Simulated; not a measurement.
# Yb (P6_3/mmc): probes of nuclei, edges and cores

Aim: for Yb (P6_3/mmc) in the cell below, make these runs: field gradients and densities at the nuclei; the cell as listed in the source.

Computed with an electronic-structure code (DFT r²SCAN, scalar-relativistic, plane waves, PAW, unless a step's input says otherwise).

**1. The system as given**

Symmetry: P6_3/mmc, No. 194, hexagonal system. The conventional cell has a = 3.654 Å, b = 3.654 Å, c = 6.037 Å, α = 90.00°, β = 90.00°, γ = 120.00°. Yb (site symmetry -6m2) has 12 Yb at 3.65 to 3.68 Å as nearest neighbours.

As a file:

```
Yb
1.0
     3.65430    0.00000    0.00000
    -1.82715    3.16471    0.00000
     0.00000    0.00000    6.03714
Yb
2
Direct
  0.33333 0.66667 0.25000
  0.66667 0.33333 0.75000
```

This cell comes from an earlier session at r²SCAN: 34.909 Å³/atom at 0.00 GPa, on a 14×14×8 mesh.

**2. Field gradients and densities at the nuclei**

Input file input.yaml:

```yaml
crystal:
  lattice:
    - [3.6542950572, 0.0, 0.0]
    - [-1.8271475286, 3.1647123525, 0.0]
    - [0.0, 0.0, 6.0371359629]
  atoms:
    - { symbol: Yb, position: [0.3333333333, 0.6666666667, 0.25] }
    - { symbol: Yb, position: [0.6666666667, 0.3333333333, 0.75] }
basis:
  ecutwfc: 500
  ecutrho_ratio: 4
kpoints:
  mp_grid: { grid: [14, 14, 8] }
hamiltonian:
  xc: r2scan
scf:
  occupations: { method: gaussian, width: 0.05 }
output:
  forces: true
  stress: true
  eigenvalues: true
  efg: { contact_densities: true, quadrupole_moments_barn: { Yb: 2.8 } }
```

Command:

```
$ dft run input.yaml --threads 2 --pin off --max-ram 5120MiB --backend cpu --events-out ev --progress --plain --runs-dir out
```

Output, shortened:

```text
Warning: RAYON_NUM_THREADS=2 ignored (pool sized by the plan → 2); use --threads N
band count auto-derived: 30, from the close of a first SCF at 29 (N_el = 48.0; filled up to band 24; 29 by the electrons, moments and atoms)
Yb: output.efg is read without spin–orbit coupling, which moves field gradients at and beside such atoms by some per cent and up to a factor of two; PAW files take it under magnetization.noncollinear and magnetization.spin_orbit
[...]
Pseudopotentials: kind: paw
Pseudopotential: Yb, paw, valence charge 24, recommended cutoff 500 eV (meta_gga), Yb.paw
Functional definition: r2SCAN
[...]
Crystal: 2 atoms, lattice volume = 69.818 Å³
Basis set: ecut = 500 eV, 1763 PW (Γ), exchange–correlation on 108×108×180 points (64 copies of the dense FFT grid, shifted against one another)
Bands: 29, of which v1, the nominal top of the filled ones, is band 24 counted from 1 (23 counted from 0)
Symmetry: 24 space group operations
Space group: P63/mmc (ITA 194), of the structure as read, at distance tolerance 4.1e-5 Å
k-points: 120 of 1568
[...]
SCF iter   1: F=—  HF=-27611.790307 eV  |F-HF|=—  |Δ(HF+E_count)|=         —  Δρ=3.78e-2  dr2=8.45e-1  dr2_τ=2.63e-3  ethr=1.77e-3  ⟨swp⟩=5.1  Hψ=14177  notcnv=0
[...]
SCF 1, on 29 bands, converged in 14 iterations: F = -27611.662893 eV; the run's SCF on all bands comes behind
The result of the SCF on 29 bands, without a stress, told ahead of the SCF on all bands, whose result is the run's:
[...]
  atom   1  Yb V_zz =    -2.451382   η = 0.0000   by run symmetry: allowed   C_q = -165.9676 MHz
            electrostatic potential = -13560.250422 V   contact ρ = 6425954.886331 e/Å³
  atom   2  Yb V_zz =    -2.451382   η = 0.0000   by run symmetry: allowed   C_q = -165.9676 MHz
            electrostatic potential = -13560.250422 V   contact ρ = 6425954.886331 e/Å³
--- Band table (eV; the first three rows and the last of 120) ---
[...]
SCF iter   3: F=-27611.662893 eV  HF=-27611.662893 eV  |F-HF|=4.66e-10  |Δ(HF+E_count)|=   6.71e-8  Δρ=2.35e-6  dr2=4.57e-9  dr2_τ=8.78e-11  ethr=7.72e-11  ⟨swp⟩=3.0  Hψ=15599  notcnv=0
[...]
SCF converged after 17 iterations (14 of them on 29 bands)
Free energy (F): -27611.662893 eV
[...]
E sigma→0 (E₀):  -27611.661031 eV
Entropy (-TS):   -0.003724 eV (-1.862 meV/atom)
Fermi energy:    10.935609 eV
[...]
--- Forces (eV/Å), atoms counted from 1 ---
  atom   1  Yb     0.00000000     0.00000000     0.00000000
  atom   2  Yb     0.00000000    -0.00000000     0.00000000
[...]
--- Stress (GPa, compression-positive) ---
        0.006190       0.000000       0.000000
        0.000000       0.006190       0.000000
        0.000000       0.000000      -0.020290
  P = ⅓ Tr σ = -0.0026 GPa (-0.026 kbar)
--- PAW observables at the nuclei: V_zz in 10²¹ V/m², potentials from the cell's mean, atoms counted from 1 ---
  atom   1  Yb V_zz =    -2.451474   η = 0.0000   by run symmetry: allowed   C_q = -165.9738 MHz
            electrostatic potential = -13560.249489 V   contact ρ = 6425954.893434 e/Å³
  atom   2  Yb V_zz =    -2.451474   η = 0.0000   by run symmetry: allowed   C_q = -165.9738 MHz
            electrostatic potential = -13560.249489 V   contact ρ = 6425954.893434 e/Å³
--- Band table (eV; the first three rows and the last of 120) ---
[...]
```

Run time: 11 s. Hardware: 2 threads of AMD EPYC 9B45 (Zen 5), shared host; peak memory 0.73 GiB.

This gives: volume 34.909 Å³/atom, pressure 0.00 GPa, metallic.

```tsv
site	Vzz (10²¹ V/m²)	η	isotope	CQ (MHz)
Yb1	-2.451	0.00	173Yb	-165.97
Yb2	-2.451	0.00	173Yb	-165.97
```

**3. The cell as listed in the source**

Edit input.yaml of step 2 so:

```diff
@@ -2,5 +2,5 @@
   lattice:
-    - [3.6542950572, 0.0, 0.0]
-    - [-1.8271475286, 3.1647123525, 0.0]
-    - [0.0, 0.0, 6.0371359629]
+    - [3.8799, 0.0, 0.0]
+    - [-1.93995, 3.3600919641, 0.0]
+    - [0.0, 0.0, 6.3859]
   atoms:
@@ -21,2 +21,4 @@
   eigenvalues: true
+  populations: true
+  hubbard: { sites: [{ species: Yb, l: f }] }
   efg: { contact_densities: true, quadrupole_moments_barn: { Yb: 2.8 } }
```

Command:

```
$ dft run input.yaml --threads 2 --pin off --max-ram 5120MiB --backend cpu --events-out ev --progress --plain --runs-dir out
```

Output:

```text
Warning: RAYON_NUM_THREADS=2 ignored (pool sized by the plan → 2); use --threads N
Yb: projections on atomic orbitals take those of the free atom [Kr 4d10] 4f14 5s2 5p6 5d0 6s2, of charge +0.00 (hamiltonian.pseudopotentials.projection_atoms); the dataset's partial waves leave at most 1.5e-4 of an orbital's norm unspanned inside its sphere
band count auto-derived: 30, from the close of a first SCF at 29 (N_el = 48.0; filled up to band 24; 29 by the electrons, moments and atoms)
Yb: output.efg is read without spin–orbit coupling, which moves field gradients at and beside such atoms by some per cent and up to a factor of two; PAW files take it under magnetization.noncollinear and magnetization.spin_orbit
Engine: dft, x86_64-unknown-linux-gnu
[... 3 set-up lines as earlier in the session ...]
  parameter k0 = 0.174
  parameter k1 = 0.065
  parameter a1 = 4.9479
  exchange = r2scan_x(k0 = k0, k1 = k1, a1 = a1)
  correlation = r2scan_c
Crystal: 2 atoms, lattice volume = 83.252 Å³
Basis set: ecut = 500 eV, 2105 PW (Γ), exchange–correlation on 120×120×192 points (64 copies of the dense FFT grid, shifted against one another)
Bands: 29, of which v1, the nominal top of the filled ones, is band 24 counted from 1 (23 counted from 0)
[... 1 set-up line as earlier in the session ...]
Space group: P63/mmc (ITA 194), of the structure as read, at distance tolerance 4.4e-5 Å
k-points: 120 of 1568
Non-local potential: Yb, projectors of the file, l = 0: 3, l = 1: 2, l = 2: 2, l = 3: 3
PAW form: soft (Blöchl's): semilocal exchange-correlation on the pseudo side does not see the compensation charge
PAW frozen core: Yb, regenerated for the run's functional (the file was generated under x = pbe(κ = 0.804, μ = 0.2195149727645171), c = pbe(β = 0.06672455060314922))
PAW one-centre angular grid: Yb, 2702 points (default); XC on 160 Gauss nodes
Initial density: superposition of atomic densities (neutral atoms: chi_scale 0, normalization atom), corrected by the library's trained network
Initial wavefunctions: pseudopotential atomic-orbital guess
Functional: x = r2scan, c = r2scan; τ floored in thin density (d = 2e-4 eV/Å³)
SCF iter   1: F=—  HF=-27611.702220 eV  |F-HF|=—  |Δ(HF+E_count)|=         —  Δρ=3.17e-2  dr2=7.21e-1  dr2_τ=4.45e-3  ethr=1.77e-3  ⟨swp⟩=5.1  Hψ=13166  notcnv=0
preconditioner: auto → Kerker (q_TF=auto, 2.489 Å⁻¹)  [metal: Δε(μ)=0.017 eV  Ē_g=9.372 eV  σ=0.050 eV  W_gap=0.19  n_scr=22 (ndim 8)  ℏωp=27.0 eV  f_vac=0.000  D(μ)=1.88/eV (n_scr^D=10)]
SCF iter   2: F=—  HF=-27613.807218 eV  |F-HF|=—  |Δ(HF+E_count)|=    2.10e0  Δρ=2.56e-1  dr2=4.55e1  dr2_τ=3.97e-2  ethr=1.50e-3  ⟨swp⟩=5.6  Hψ=9165  notcnv=0  defer=265  recentre
SCF iter   3: F=—  HF=-27611.616289 eV  |F-HF|=—  |Δ(HF+E_count)|=    2.19e0  Δρ=2.55e-2  dr2=4.72e-1  dr2_τ=2.37e-3  ethr=1.50e-3  ⟨swp⟩=3.7  Hψ=10442  notcnv=0  defer=17
SCF iter   4: F=—  HF=-27611.552661 eV  |F-HF|=—  |Δ(HF+E_count)|=   6.36e-2  Δρ=1.20e-2  dr2=1.10e-1  dr2_τ=2.29e-4  ethr=9.83e-4  ⟨swp⟩=3.3  Hψ=6723  notcnv=0  defer=72
SCF iter   5: F=—  HF=-27611.550582 eV  |F-HF|=—  |Δ(HF+E_count)|=   2.08e-3  Δρ=7.85e-3  dr2=4.72e-2  dr2_τ=7.05e-5  ethr=2.29e-4  ⟨swp⟩=1.7  Hψ=3580  notcnv=0  defer=72
SCF iter   6: F=—  HF=-27611.546824 eV  |F-HF|=—  |Δ(HF+E_count)|=   3.76e-3  Δρ=2.30e-3  dr2=3.67e-3  dr2_τ=7.74e-6  ethr=9.83e-5  ⟨swp⟩=3.0  Hψ=6283  notcnv=0  defer=72
SCF iter   7: F=—  HF=-27611.547657 eV  |F-HF|=—  |Δ(HF+E_count)|=   8.33e-4  Δρ=3.73e-3  dr2=9.88e-3  dr2_τ=3.33e-6  ethr=7.65e-6  ⟨swp⟩=1.1  Hψ=4404  notcnv=0  defer=67
SCF iter   8: F=—  HF=-27611.547331 eV  |F-HF|=—  |Δ(HF+E_count)|=   3.26e-4  Δρ=2.90e-3  dr2=6.07e-3  dr2_τ=1.11e-6  ethr=7.65e-6  ⟨swp⟩=1.0  Hψ=3413  notcnv=0  defer=67
SCF iter   9: F=—  HF=-27611.546901 eV  |F-HF|=—  |Δ(HF+E_count)|=   4.30e-4  Δρ=1.40e-3  dr2=1.44e-3  dr2_τ=2.09e-7  ethr=7.65e-6  ⟨swp⟩=1.0  Hψ=3413  notcnv=0  defer=67
SCF iter  10: F=—  HF=-27611.546768 eV  |F-HF|=—  |Δ(HF+E_count)|=   1.33e-4  Δρ=1.28e-4  dr2=1.53e-5  dr2_τ=1.42e-7  ethr=3.00e-6  ⟨swp⟩=1.0  Hψ=3421  notcnv=0  defer=67
SCF iter  11: F=—  HF=-27611.546772 eV  |F-HF|=—  |Δ(HF+E_count)|=   4.03e-6  Δρ=4.53e-5  dr2=2.21e-6  dr2_τ=8.11e-8  ethr=3.18e-8  ⟨swp⟩=2.8  Hψ=6346  notcnv=0  defer=67
SCF iter  12: F=—  HF=-27611.546774 eV  |F-HF|=—  |Δ(HF+E_count)|=   1.38e-6  Δρ=4.42e-5  dr2=1.44e-6  dr2_τ=1.80e-8  ethr=4.60e-9  ⟨swp⟩=2.4  Hψ=6248  notcnv=0  defer=67
SCF iter  13: F=—  HF=-27611.546774 eV  |F-HF|=—  |Δ(HF+E_count)|=   1.47e-7  Δρ=5.45e-5  dr2=2.16e-6  dr2_τ=4.41e-9  ethr=3.00e-9  ⟨swp⟩=2.0  Hψ=5113  notcnv=0  defer=67
SCF iter  14: F=-27611.546774 eV  HF=-27611.546774 eV  |F-HF|=1.78e-8  |Δ(HF+E_count)|=   2.40e-7  Δρ=6.53e-6  dr2=2.66e-8  dr2_τ=3.42e-10  ethr=2.08e-10  ⟨swp⟩=7.3  Hψ=17515  notcnv=0
SCF 1, on 29 bands, converged in 14 iterations: F = -27611.546774 eV; the run's SCF on all bands comes behind
The result of the SCF on 29 bands, without a stress, told ahead of the SCF on all bands, whose result is the run's:
SCF converged after 14 iterations
Free energy (F): -27611.546774 eV
Harris-Foulkes:  -27611.546774 eV  (|F-HF|=1.78e-8)
Internal energy: -27611.544074 eV  (E = F + TS)
E sigma→0 (E₀):  -27611.545424 eV
Entropy (-TS):   -0.002700 eV (-1.350 meV/atom)
Fermi energy:    8.909576 eV
--- Per-component energies (eV) ---
  E_band       = -103.317055
  E_kinetic    = 701.521274
  E_local      = -13195.319555  (includes V_loc(G=0)·N_el)
  E_nonlocal   = 1100.242717
  E_hartree    = 5740.903939
  E_xc         = -316.444698
  E_vxc        = -451.369460  (∫ρ·V_xc dr)
  E_paw        = -14732.102085  (= ΣΔE_a)
  E_vpaw       = 231.658635  (= ΣTr[D̂ρ^β])
  E_aug_tail   = 0.000003  (compensation charges beyond the density's cutoff)
  E_vtau       = 28.163372  (kinetic-family band-sum trace: ∫τ·v_τ [+ j·A + Jᵃ·Aᵃ] dr)
  E_ewald      = -6912.044081
  E_core_change = 1.698413  (= ΣΔE_core)
  E_smearing   = -0.002700  (= −TS)
  E_closure    = 0.000000  (closes the sum)
  Σ components = -27611.546774   (vs F -27611.546774, Δ=0.00e0)
--- Forces (eV/Å), atoms counted from 1 ---
  atom   1  Yb     0.00000000     0.00000000     0.00000000
  atom   2  Yb     0.00000000    -0.00000000     0.00000000
  max |Σ_I F_I| component: 9.25e-18 eV/Å
--- PAW observables at the nuclei: V_zz in 10²¹ V/m², potentials from the cell's mean, atoms counted from 1 ---
  atom   1  Yb V_zz =    -2.547612   η = 0.0000   by run symmetry: allowed   C_q = -172.4827 MHz
            electrostatic potential = -13558.098360 V   contact ρ = 6425914.055625 e/Å³
  atom   2  Yb V_zz =    -2.547612   η = 0.0000   by run symmetry: allowed   C_q = -172.4827 MHz
            electrostatic potential = -13558.098360 V   contact ρ = 6425914.055625 e/Å³
--- Band table (eV; the first three rows and the last of 120) ---
  k-point 0: bands = ["-44.4104", "-44.4020", "-16.2823", "-16.1108", "-16.1108", "-16.0832", "-16.0832", "-16.0761", "3.8363", "7.1968", "8.4660", "8.5323", "8.5497", "8.5508", "8.5645", "8.5645", "8.5796", "8.5796", "8.5980", "8.5980", "8.6023", "8.6023", "8.6103", "8.6128", "8.8984", "11.8902", "11.9286", "11.9286", "12.4649"]
  k-point 1: bands = ["-44.4101", "-44.4023", "-16.2747", "-16.1098", "-16.1098", "-16.0842", "-16.0842", "-16.0842", "3.9177", "6.9073", "8.5046", "8.5299", "8.5536", "8.5607", "8.5607", "8.5636", "8.5860", "8.5860", "8.5868", "8.5868", "8.6104", "8.6122", "8.6122", "8.6127", "9.0838", "11.7792", "11.8993", "11.8993", "12.3993"]
  k-point 2: bands = ["-44.4092", "-44.4032", "-16.2528", "-16.1071", "-16.1068", "-16.1068", "-16.0872", "-16.0872", "4.1578", "6.3137", "8.5184", "8.5258", "8.5564", "8.5564", "8.5616", "8.5745", "8.5745", "8.5797", "8.5976", "8.5976", "8.6107", "8.6125", "8.6200", "8.6200", "9.5177", "11.4729", "11.8551", "11.8551", "12.2420"]
  k-point 119: bands = ["-44.3994", "-44.3994", "-16.2513", "-16.2513", "-16.2057", "-16.2057", "-16.1181", "-16.1181", "8.4200", "8.4200", "8.5134", "8.5134", "8.5464", "8.5464", "8.5516", "8.5516", "8.5608", "8.5608", "8.5890", "8.5890", "8.6353", "8.6353", "8.8832", "8.8832", "9.2476", "9.2476", "9.5851", "9.5851", "12.6027"]
Bands: 30, of which v1, the nominal top of the filled ones, is band 24 counted from 1 (23 counted from 0)
Initial density: handed on by an earlier stage of this run
iter 1 solved again at ethr=4.25e-8 eV; its pass at ethr=3.10e-3 eV (dr2=2.04e-5 eV) is discarded
SCF iter   1: F=—  HF=-27611.546774 eV  |F-HF|=—  |Δ(HF+E_count)|=         —  Δρ=5.78e-6  dr2=2.03e-8  dr2_τ=2.92e-10  ethr=4.25e-8  ⟨swp⟩=4.5  Hψ=26535  notcnv=0
preconditioner: auto → Kerker (q_TF=auto, 2.489 Å⁻¹)  [metal: Δε(μ)=0.022 eV  Ē_g=9.353 eV  σ=0.050 eV  W_gap=0.24  n_scr=22 (ndim 8)  ℏωp=27.0 eV  f_vac=0.000  D(μ)=2.16/eV (n_scr^D=22)]
SCF iter   2: F=—  HF=-27611.546774 eV  |F-HF|=—  |Δ(HF+E_count)|=   1.39e-8  Δρ=1.34e-5  dr2=1.19e-7  dr2_τ=1.98e-10  ethr=4.22e-11  ⟨swp⟩=7.5  Hψ=19068  notcnv=0
SCF iter   3: F=-27611.546774 eV  HF=-27611.546774 eV  |F-HF|=2.12e-8  |Δ(HF+E_count)|=   1.51e-8  Δρ=5.47e-6  dr2=2.12e-8  dr2_τ=9.40e-11  ethr=4.22e-11  ⟨swp⟩=2.9  Hψ=14426  notcnv=0
SCF 2 converged in 3 iterations: F = -27611.546774 eV  dr2 = 2.12e-8
SCF converged after 17 iterations (14 of them on 29 bands)
Free energy (F): -27611.546774 eV
Harris-Foulkes:  -27611.546774 eV  (|F-HF|=2.12e-8)
Internal energy: -27611.544074 eV  (E = F + TS)
E sigma→0 (E₀):  -27611.545424 eV
Entropy (-TS):   -0.002700 eV (-1.350 meV/atom)
Fermi energy:    8.909579 eV
--- Per-component energies (eV) ---
  E_band       = -103.316997
  E_kinetic    = 701.521208
  E_local      = -13195.319436  (includes V_loc(G=0)·N_el)
  E_nonlocal   = 1100.242778
  E_hartree    = 5740.903831
  E_xc         = -316.444677
  E_vxc        = -451.369430  (∫ρ·V_xc dr)
  E_paw        = -14732.102112  (= ΣΔE_a)
  E_vpaw       = 231.657505  (= ΣTr[D̂ρ^β])
  E_aug_tail   = 0.000003  (compensation charges beyond the density's cutoff)
  E_vtau       = 28.163370  (kinetic-family band-sum trace: ∫τ·v_τ [+ j·A + Jᵃ·Aᵃ] dr)
  E_ewald      = -6912.044081
  E_core_change = 1.698413  (= ΣΔE_core)
  E_smearing   = -0.002700  (= −TS)
  E_closure    = 0.000000  (closes the sum)
  Σ components = -27611.546774   (vs F -27611.546774, Δ=0.00e0)
--- Forces (eV/Å), atoms counted from 1 ---
  atom   1  Yb     0.00000000     0.00000000     0.00000000
  atom   2  Yb     0.00000000    -0.00000000     0.00000000
  max |Σ_I F_I| component: 1.73e-18 eV/Å
--- Stress (GPa, compression-positive) ---
       -2.528086      -0.000000       0.000000
        0.000000      -2.528086       0.000000
        0.000000       0.000000      -2.267821
  P = ⅓ Tr σ = -2.4413 GPa (-24.413 kbar)
--- PAW observables at the nuclei: V_zz in 10²¹ V/m², potentials from the cell's mean, atoms counted from 1 ---
  atom   1  Yb V_zz =    -2.547352   η = 0.0000   by run symmetry: allowed   C_q = -172.4652 MHz
            electrostatic potential = -13558.098350 V   contact ρ = 6425914.054631 e/Å³
  atom   2  Yb V_zz =    -2.547352   η = 0.0000   by run symmetry: allowed   C_q = -172.4652 MHz
            electrostatic potential = -13558.098350 V   contact ρ = 6425914.054631 e/Å³
--- Band table (eV; the first three rows and the last of 120) ---
  k-point 0: bands = ["-44.4104", "-44.4020", "-16.2823", "-16.1108", "-16.1108", "-16.0832", "-16.0832", "-16.0761", "3.8363", "7.1968", "8.4660", "8.5323", "8.5497", "8.5508", "8.5645", "8.5645", "8.5796", "8.5796", "8.5980", "8.5980", "8.6023", "8.6023", "8.6103", "8.6128", "8.8984", "11.8902", "11.9286", "11.9286", "12.4649", "12.4649"]
  k-point 1: bands = ["-44.4101", "-44.4023", "-16.2747", "-16.1098", "-16.1098", "-16.0842", "-16.0842", "-16.0842", "3.9177", "6.9073", "8.5046", "8.5299", "8.5536", "8.5607", "8.5607", "8.5636", "8.5860", "8.5860", "8.5868", "8.5868", "8.6104", "8.6122", "8.6122", "8.6127", "9.0838", "11.7792", "11.8993", "11.8993", "12.3993", "12.3993"]
  k-point 2: bands = ["-44.4092", "-44.4032", "-16.2528", "-16.1071", "-16.1068", "-16.1068", "-16.0872", "-16.0872", "4.1578", "6.3137", "8.5184", "8.5258", "8.5564", "8.5564", "8.5616", "8.5745", "8.5745", "8.5797", "8.5976", "8.5976", "8.6107", "8.6125", "8.6200", "8.6200", "9.5177", "11.4729", "11.8551", "11.8551", "12.2420", "12.2420"]
  k-point 119: bands = ["-44.3994", "-44.3994", "-16.2513", "-16.2513", "-16.2057", "-16.2057", "-16.1181", "-16.1181", "8.4200", "8.4200", "8.5134", "8.5134", "8.5464", "8.5464", "8.5516", "8.5516", "8.5608", "8.5608", "8.5890", "8.5890", "8.6353", "8.6353", "8.8832", "8.8832", "9.2476", "9.2476", "9.5851", "9.5851", "12.6027", "12.6027"]
--- Löwdin populations: 2 sites ---
  site symbol       q [e]
     0     Yb     23.9353
     1     Yb     23.9353
  spilling = 0.002695 (of n_electrons = 48.000000)
--- Occupation matrices: 2 shells (Löwdin-built; ε = 2.00e-2, provisional) ---
  Yb0 f_4F: site group D3h (-6m2)
  Yb0 f_4F -      Tr n = 6.9224  λ = 0.976 0.979 0.988 0.988 0.996 0.996 0.998  [7× z3 0.14 E''(0.29)]
  Yb1 f_4F: site group D3h (-6m2)
  Yb1 f_4F -      Tr n = 6.9224  λ = 0.976 0.979 0.988 0.988 0.996 0.996 0.998  [7× z3 0.14 E''(0.29)]
  Tr n, λ and their labels are of the run-group-symmetrised matrices; stabiliser: 48 of 48 elements of G0×{1,Θ} (closed), max defect 2.1e-15 at τ = 4.2e-3
```

Wall time 12 s (2 threads of AMD EPYC 9B45 (Zen 5), shared host); peak memory 0.8 GiB.

In short: volume 41.626 Å³/atom, pressure -2.44 GPa, metallic.

```tsv
site	Vzz (10²¹ V/m²)	η	isotope	CQ (MHz)
Yb1	-2.547	0.00	173Yb	-172.47
Yb2	-2.547	0.00	173Yb	-172.47
```

**4. What came out**

| quantity | value |
| --- | --- |
| largest field gradient | -2.45 × 10²¹ V/m² at Yb1 |
| largest field gradient (listed cell) | -2.55 × 10²¹ V/m² at Yb1 |
| pressure at the listed cell | -2.4 GPa |

What this shows: At the listed cell this level shows -2.4 GPa: it wants a smaller volume, 34.91 against 41.63 Å³/atom. Spin polarisation wasn't allowed in this run. No U acts on the 4f shell, so its levels can lie too near the Fermi level. Spin–orbit coupling is left out, though the cell holds Yb; it splits the 4f levels.
